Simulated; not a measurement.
**CH4BFGe: one molecule under many settings**

Aim: run CH4BFGe under a spread of inputs, and see what each costs and gives.

Program: an electronic-structure code, Gaussian basis. Level of theory: the settings change from run to run. These are calculated values, not measurements.

## 1. The molecule

An earlier PBE0-D4 in a triple-zeta def2 set relaxation fixed the geometry.

8 atoms, charge 0, spin multiplicity 1.

Atoms are counted from 1 here; the program's logs count them from 0.

Bond lengths: F1–Ge2 1.740 Å, Ge2–B3 1.961 Å, Ge2–C4 2.369 Å, Ge2–H5 1.540 Å, B3–C4 1.453 Å, B3–H6 1.185 Å, C4–H7 1.091 Å, C4–H8 1.090 Å. Angles: F1–Ge2–B3 122.7°, F1–Ge2–C4 131.9°, F1–Ge2–H5 102.4°, B3–Ge2–C4 37.8°, B3–Ge2–H5 129.3°, C4–Ge2–H5 95.4°, Ge2–B3–C4 86.5°, Ge2–B3–H6 129.5°, C4–B3–H6 135.5°, Ge2–C4–B3 55.7°, Ge2–C4–H7 79.6°, Ge2–C4–H8 150.0°, B3–C4–H7 126.9°, B3–C4–H8 121.8°, H7–C4–H8 111.3°.

## 2. r2SCAN50/def2-SVP

Options: charge +1, multiplicity 2, coordinates scaled by 0.96, D3(BJ) dispersion, relativity set to scalar, the search for lower states set to light.

The input, in.yaml:

```yaml
crystal:
  periodic: [false, false, false]
  atoms:
    - {symbol: F, position_ang: [-2.455845, 0.529257, 0.320511]}
    - {symbol: Ge, position_ang: [-0.887207, 0.737428, -0.215976]}
    - {symbol: B, position_ang: [0.612095, 0.302521, 0.835325]}
    - {symbol: C, position_ang: [0.931659, -0.626385, -0.155442]}
    - {symbol: H, position_ang: [-1.045710, 0.692859, -1.684915]}
    - {symbol: H, position_ang: [0.748420, 0.365688, 1.962761]}
    - {symbol: H, position_ang: [0.821492, -0.504493, -1.190154]}
    - {symbol: H, position_ang: [1.363608, -1.551595, 0.074418]}
basis:
  gaussian: {orbitals: def2-SVP}
total_charge: 1
magnetization: {spin_polarized: true, initial_magnetization: 1}
hamiltonian: {xc: {name: r2SCAN50}, dispersion: d3bj, pseudopotentials: {relativity: scalar}}
scf: {lower_state_search: light}
output: {forces: true}
```

Command:

```bash
> dft run in.yaml --threads 2 --pin off --events-out ev --progress --plain --max-ram 4352MiB
```

The log of the run, cut to the lines that bear on the results:

```text
Warning: the engine holds no damping parameters fitted to this dispersion correction and functional, so the run takes those fitted to r2scan50 beside the three-body term, which d3bj leaves out (hamiltonian.dispersion, under Limitations)
Functional definition: r2SCAN50
  name "r2SCAN50"
  cite "Bursch, Neugebauer, Ehlert & Grimme, J. Chem. Phys. 156, 134105 (2022) doi:10.1063/5.0086040"
  cite "Furness, Kaplan, Ning, Perdew & Sun, J. Phys. Chem. Lett. 11, 8208 (2020) doi:10.1021/acs.jpclett.0c02405"
  cite "Furness, Kaplan, Ning, Perdew & Sun, J. Phys. Chem. Lett. 11, 9248 (2020) doi:10.1021/acs.jpclett.0c03077"
  parent r2scan
[...]
933 factors; integrals over basis functions are off by at most 1.4e-3 eV
[...]
mean field -61456.80088997 eV, -2258.4957757907 hartree, gradient 4.4e-5 eV, S^2 0.773851; 0 other end points of the search recorded, 0 dependent functions left out
[...]
reference -61456.80089614 eV, -2258.4957760174 hartree; 28, 27 occupied and 66, 67 virtual orbitals, 933 factors
Total energy: -61456.84952629 eV, -2258.4975631424 hartree
Relativity: scalar
Atom 0 at    -2.455845     0.529257     0.320511 Å, force    -0.395707    -0.029367     0.425653 eV/Å
Atom 1 at    -0.887207     0.737428    -0.215976 Å, force    -2.992550     0.808264    -1.012740 eV/Å
Atom 2 at     0.612095     0.302521     0.835325 Å, force     0.315412     1.696038     2.727955 eV/Å
Atom 3 at     0.931659    -0.626385    -0.155442 Å, force     1.985328    -1.562432    -1.527161 eV/Å
Atom 4 at    -1.045710     0.692859    -1.684915 Å, force     0.139225     0.402804    -0.643853 eV/Å
Atom 5 at     0.748420     0.365688     1.962761 Å, force     0.523207     0.488665     1.307460 eV/Å
Atom 6 at     0.821492    -0.504493    -1.190154 Å, force     0.239877     0.197500    -1.816571 eV/Å
Atom 7 at     1.363608    -1.551595     0.074418 Å, force     0.185208    -2.001472     0.539257 eV/Å
Dipole moment:     0.973354    -0.138836    -0.248374 e Å
```

It took 6.5 s on 2 threads of Arm Neoverse V2, shared host; peak memory 0.3 GiB.

Largest force 3.261 eV/Å, ⟨S²⟩ 0.774.

## 3. wB97X/6-31G

Options: density fitting with cc-pVTZ-jkfit, relativity set to scalar.

The input, in.yaml:

```yaml
crystal:
  periodic: [false, false, false]
  atoms:
    - {symbol: F, position_ang: [-2.558172, 0.551310, 0.333865]}
    - {symbol: Ge, position_ang: [-0.924173, 0.768154, -0.224975]}
    - {symbol: B, position_ang: [0.637599, 0.315126, 0.870130]}
    - {symbol: C, position_ang: [0.970478, -0.652484, -0.161919]}
    - {symbol: H, position_ang: [-1.089281, 0.721728, -1.755120]}
    - {symbol: H, position_ang: [0.779604, 0.380925, 2.044543]}
    - {symbol: H, position_ang: [0.855721, -0.525514, -1.239743]}
    - {symbol: H, position_ang: [1.420425, -1.616245, 0.077518]}
basis:
  gaussian: {orbitals: 6-31G, fitting: {mean_field: cc-pVTZ-jkfit}}
hamiltonian: {xc: {name: wB97X}, pseudopotentials: {relativity: scalar}}
output: {forces: true}
```

Same command.

The log of the run, cut to the lines that bear on the results:

```text
Functional definition: wB97X
  name "wB97X"
  cite "Chai & Head-Gordon, J. Chem. Phys. 128, 084106 (2008) doi:10.1063/1.2834918"
  cite "Becke, J. Chem. Phys. 107, 8554 (1997) doi:10.1063/1.475007"
[...]
  # The coefficients of nought are those of the uniform gas.
[...]
      + exact_x_lr(omega)
[...]
      + integral(e_c_pw_opposite_spin*poly(b97_u_opposite, 1, cos1, cos2, cos3, cos4))
564 factors; integrals over basis functions are off by at most 2.6e-2 eV
564 factors; integrals over basis functions are off by at most 1.4e-6 eV
[...]
mean field -61477.21503618 eV, -2259.2459818267 hartree, gradient 6.6e-5 eV, S^2 0.000000; 0 other end points of the search recorded, 0 dependent functions left out
[...]
reference -61477.21500501 eV, -2259.2459806811 hartree; 28, 28 occupied and 36, 36 virtual orbitals, 564 factors
Total energy: -61477.21500501 eV, -2259.2459806811 hartree
Relativity: scalar
Atom 0 at    -2.558172     0.551310     0.333865 Å, force    -0.753983    -0.151590     0.266468 eV/Å
Atom 1 at    -0.924173     0.768154    -0.224975 Å, force     0.746036     0.213918    -0.205391 eV/Å
Atom 2 at     0.637599     0.315126     0.870130 Å, force    -0.027122     0.205671     0.078223 eV/Å
Atom 3 at     0.970478    -0.652484    -0.161919 Å, force    -0.175467    -0.323559    -0.125227 eV/Å
Atom 4 at    -1.089281     0.721728    -1.755120 Å, force     0.058402    -0.005938     0.060389 eV/Å
Atom 5 at     0.779604     0.380925     2.044543 Å, force    -0.026796    -0.007627    -0.023567 eV/Å
Atom 6 at     0.855721    -0.525514    -1.239743 Å, force     0.091173     0.000712    -0.073807 eV/Å
Atom 7 at     1.420425    -1.616245     0.077518 Å, force     0.087757     0.068413     0.022912 eV/Å
Dipole moment:     0.251028     0.057317    -0.357447 e Å
```

It took 2.3 s on 2 threads of Arm Neoverse V2, shared host.

Largest force 0.814 eV/Å, dipole 2.12 D.

## 4. wB97X/cc-pVTZ

Changes to in.yaml since step 3:

```diff
@@ -12,4 +12,4 @@
 basis:
-  gaussian: {orbitals: 6-31G, fitting: {mean_field: cc-pVTZ-jkfit}}
-hamiltonian: {xc: {name: wB97X}, pseudopotentials: {relativity: scalar}}
+  gaussian: {orbitals: cc-pVTZ}
+hamiltonian: {xc: {name: wB97X}}
 output: {forces: true}
```

The command is unchanged.

The log of the run, cut to the lines that bear on the results:

```text
Functional definition: wB97X
  name "wB97X"
  cite "Chai & Head-Gordon, J. Chem. Phys. 128, 084106 (2008) doi:10.1063/1.2834918"
  cite "Becke, J. Chem. Phys. 107, 8554 (1997) doi:10.1063/1.475007"
[...]
  # The coefficients of nought are those of the uniform gas.
[...]
      + exact_x_lr(omega)
[...]
      + integral(e_c_pw_opposite_spin*poly(b97_u_opposite, 1, cos1, cos2, cos3, cos4))
1169 factors; their error is unknown
260 factors; integrals over basis functions are off by at most 7.9e-6 eV
[...]
mean field -61015.57737581 eV, -2242.2811107174 hartree, gradient 6.9e-5 eV, S^2 0.000000; 0 other end points of the search recorded, 0 dependent functions left out
[...]
reference -61015.57734269 eV, -2242.2811095001 hartree; 28, 28 occupied and 161, 161 virtual orbitals, 1169 factors
Total energy: -61015.57734269 eV, -2242.2811095001 hartree
Atom 0 at    -2.558172     0.551310     0.333865 Å, force     0.022623     0.006454    -0.012372 eV/Å
Atom 1 at    -0.924173     0.768154    -0.224975 Å, force     0.088505    -0.115115    -0.108893 eV/Å
Atom 2 at     0.637599     0.315126     0.870130 Å, force    -0.036870     0.070809    -0.028726 eV/Å
Atom 3 at     0.970478    -0.652484    -0.161919 Å, force    -0.076315    -0.073771    -0.039606 eV/Å
Atom 4 at    -1.089281     0.721728    -1.755120 Å, force     0.008415     0.032414     0.155681 eV/Å
Atom 5 at     0.779604     0.380925     2.044543 Å, force    -0.000034    -0.024204    -0.043565 eV/Å
Atom 6 at     0.855721    -0.525514    -1.239743 Å, force     0.017360     0.004048     0.092655 eV/Å
Atom 7 at     1.420425    -1.616245     0.077518 Å, force    -0.023683     0.099366    -0.015174 eV/Å
Dipole moment:     0.166442     0.074368    -0.311841 e Å
```

Run time: 10 s. Hardware: 2 threads of Arm Neoverse V2, shared host; peak memory 0.55 GiB.

Largest force 0.182 eV/Å, dipole 1.74 D.

## 5. PBE/aug-cc-pVTZ

Options: density fitting with cc-pVTZ-jkfit, D3(BJ) dispersion, high accuracy.

Changes to in.yaml since step 4:

```diff
@@ -12,4 +12,5 @@
 basis:
-  gaussian: {orbitals: cc-pVTZ}
-hamiltonian: {xc: {name: wB97X}}
+  gaussian: {orbitals: aug-cc-pVTZ, fitting: {mean_field: cc-pVTZ-jkfit}}
+hamiltonian: {xc: {name: PBE}, dispersion: d3bj}
+accuracy: high
 output: {forces: true}
```

The command is unchanged.

The log of the run, cut to the lines that bear on the results:

```text
Functional definition: PBE
  name "PBE"
  cite "Perdew, Burke & Ernzerhof, Phys. Rev. Lett. 77, 3865 (1996) doi:10.1103/PhysRevLett.77.3865"
  parent pbe
[...]
564 factors; integrals over basis functions are off by at most 8.4e-1 eV
[...]
mean field -61001.92681273 eV, -2241.7794617769 hartree, gradient 2.1e-8 eV, S^2 0.000000; 0 other end points of the search recorded, 0 dependent functions left out
[...]
reference -61001.92681969 eV, -2241.7794620325 hartree; 28, 28 occupied and 261, 261 virtual orbitals, 564 factors
Total energy: -61002.06318752 eV, -2241.7844734578 hartree
Atom 0 at    -2.558172     0.551310     0.333865 Å, force    -0.658721    -0.100591     0.226206 eV/Å
Atom 1 at    -0.924173     0.768154    -0.224975 Å, force     0.437255     0.292963    -0.108900 eV/Å
Atom 2 at     0.637599     0.315126     0.870130 Å, force     0.055804     0.055858     0.169685 eV/Å
Atom 3 at     0.970478    -0.652484    -0.161919 Å, force     0.092394    -0.014813    -0.029531 eV/Å
Atom 4 at    -1.089281     0.721728    -1.755120 Å, force    -0.009872    -0.039374    -0.195126 eV/Å
Atom 5 at     0.779604     0.380925     2.044543 Å, force     0.003266     0.021156     0.118858 eV/Å
Atom 6 at     0.855721    -0.525514    -1.239743 Å, force    -0.023135    -0.014664    -0.224249 eV/Å
Atom 7 at     1.420425    -1.616245     0.077518 Å, force     0.103008    -0.200535     0.043057 eV/Å
Dipole moment:     0.202668     0.035560    -0.285235 e Å
```

Wall time 9 s (2 threads of Arm Neoverse V2, shared host); peak memory 0.45 GiB.

Largest force 0.704 eV/Å, dipole 1.69 D.

## 6. revPBE0/cc-pVTZ

This run has charge +1, multiplicity 2, restricted open-shell orbitals, atoms shaken by 0.15 Å, a grid of angular degree 11, D3(BJ) dispersion, high accuracy.

The input, in.yaml:

```yaml
crystal:
  periodic: [false, false, false]
  atoms:
    - {symbol: F, position_ang: [-2.663077, 0.511559, 0.394675]}
    - {symbol: Ge, position_ang: [-0.877775, 0.718136, -0.352343]}
    - {symbol: B, position_ang: [0.329306, 0.407670, 0.880130]}
    - {symbol: C, position_ang: [1.332336, -0.394502, 0.129459]}
    - {symbol: H, position_ang: [-0.999550, 0.661204, -1.589430]}
    - {symbol: H, position_ang: [0.746310, 0.373709, 2.066327]}
    - {symbol: H, position_ang: [0.599588, -0.388654, -1.007138]}
    - {symbol: H, position_ang: [1.453213, -1.890412, -0.001313]}
basis:
  gaussian: {orbitals: cc-pVTZ, final_grid: {core_spheres: 5, valence_spheres: 4, degree: 11}}
total_charge: 1
magnetization: {spin_polarized: false, initial_magnetization: 1}
hamiltonian: {xc: {name: revPBE0}, dispersion: d3bj}
accuracy: high
```

Same command.

The log of the run, cut to the lines that bear on the results:

```text
Functional definition: revPBE0
  name "revPBE0"
  cite "Zhang & Yang, Phys. Rev. Lett. 80, 890 (1998) doi:10.1103/PhysRevLett.80.890"
  cite "Adamo & Barone, J. Chem. Phys. 110, 6158 (1999) doi:10.1063/1.478522"
  cite "Perdew, Burke & Ernzerhof, Phys. Rev. Lett. 77, 3865 (1996) doi:10.1103/PhysRevLett.77.3865"
[...]
3254 factors; integrals over basis functions are off by at most 5.0e-9 eV
[...]
mean field -60993.69855893 eV, -2241.4770790270 hartree, gradient 6.9e-8 eV, S^2 0.750000; 4 other end points of the search recorded, 0 dependent functions left out
reference -60993.69856339 eV, -2241.4770791907 hartree; 28, 27 occupied and 161, 162 virtual orbitals, 3254 factors
Total energy: -60994.03362148 eV, -2241.4893923484 hartree
```

Wall time 27 s (2 threads of Arm Neoverse V2, shared host); peak memory 1.1 GiB.

(Continued in part 2 of 2.)
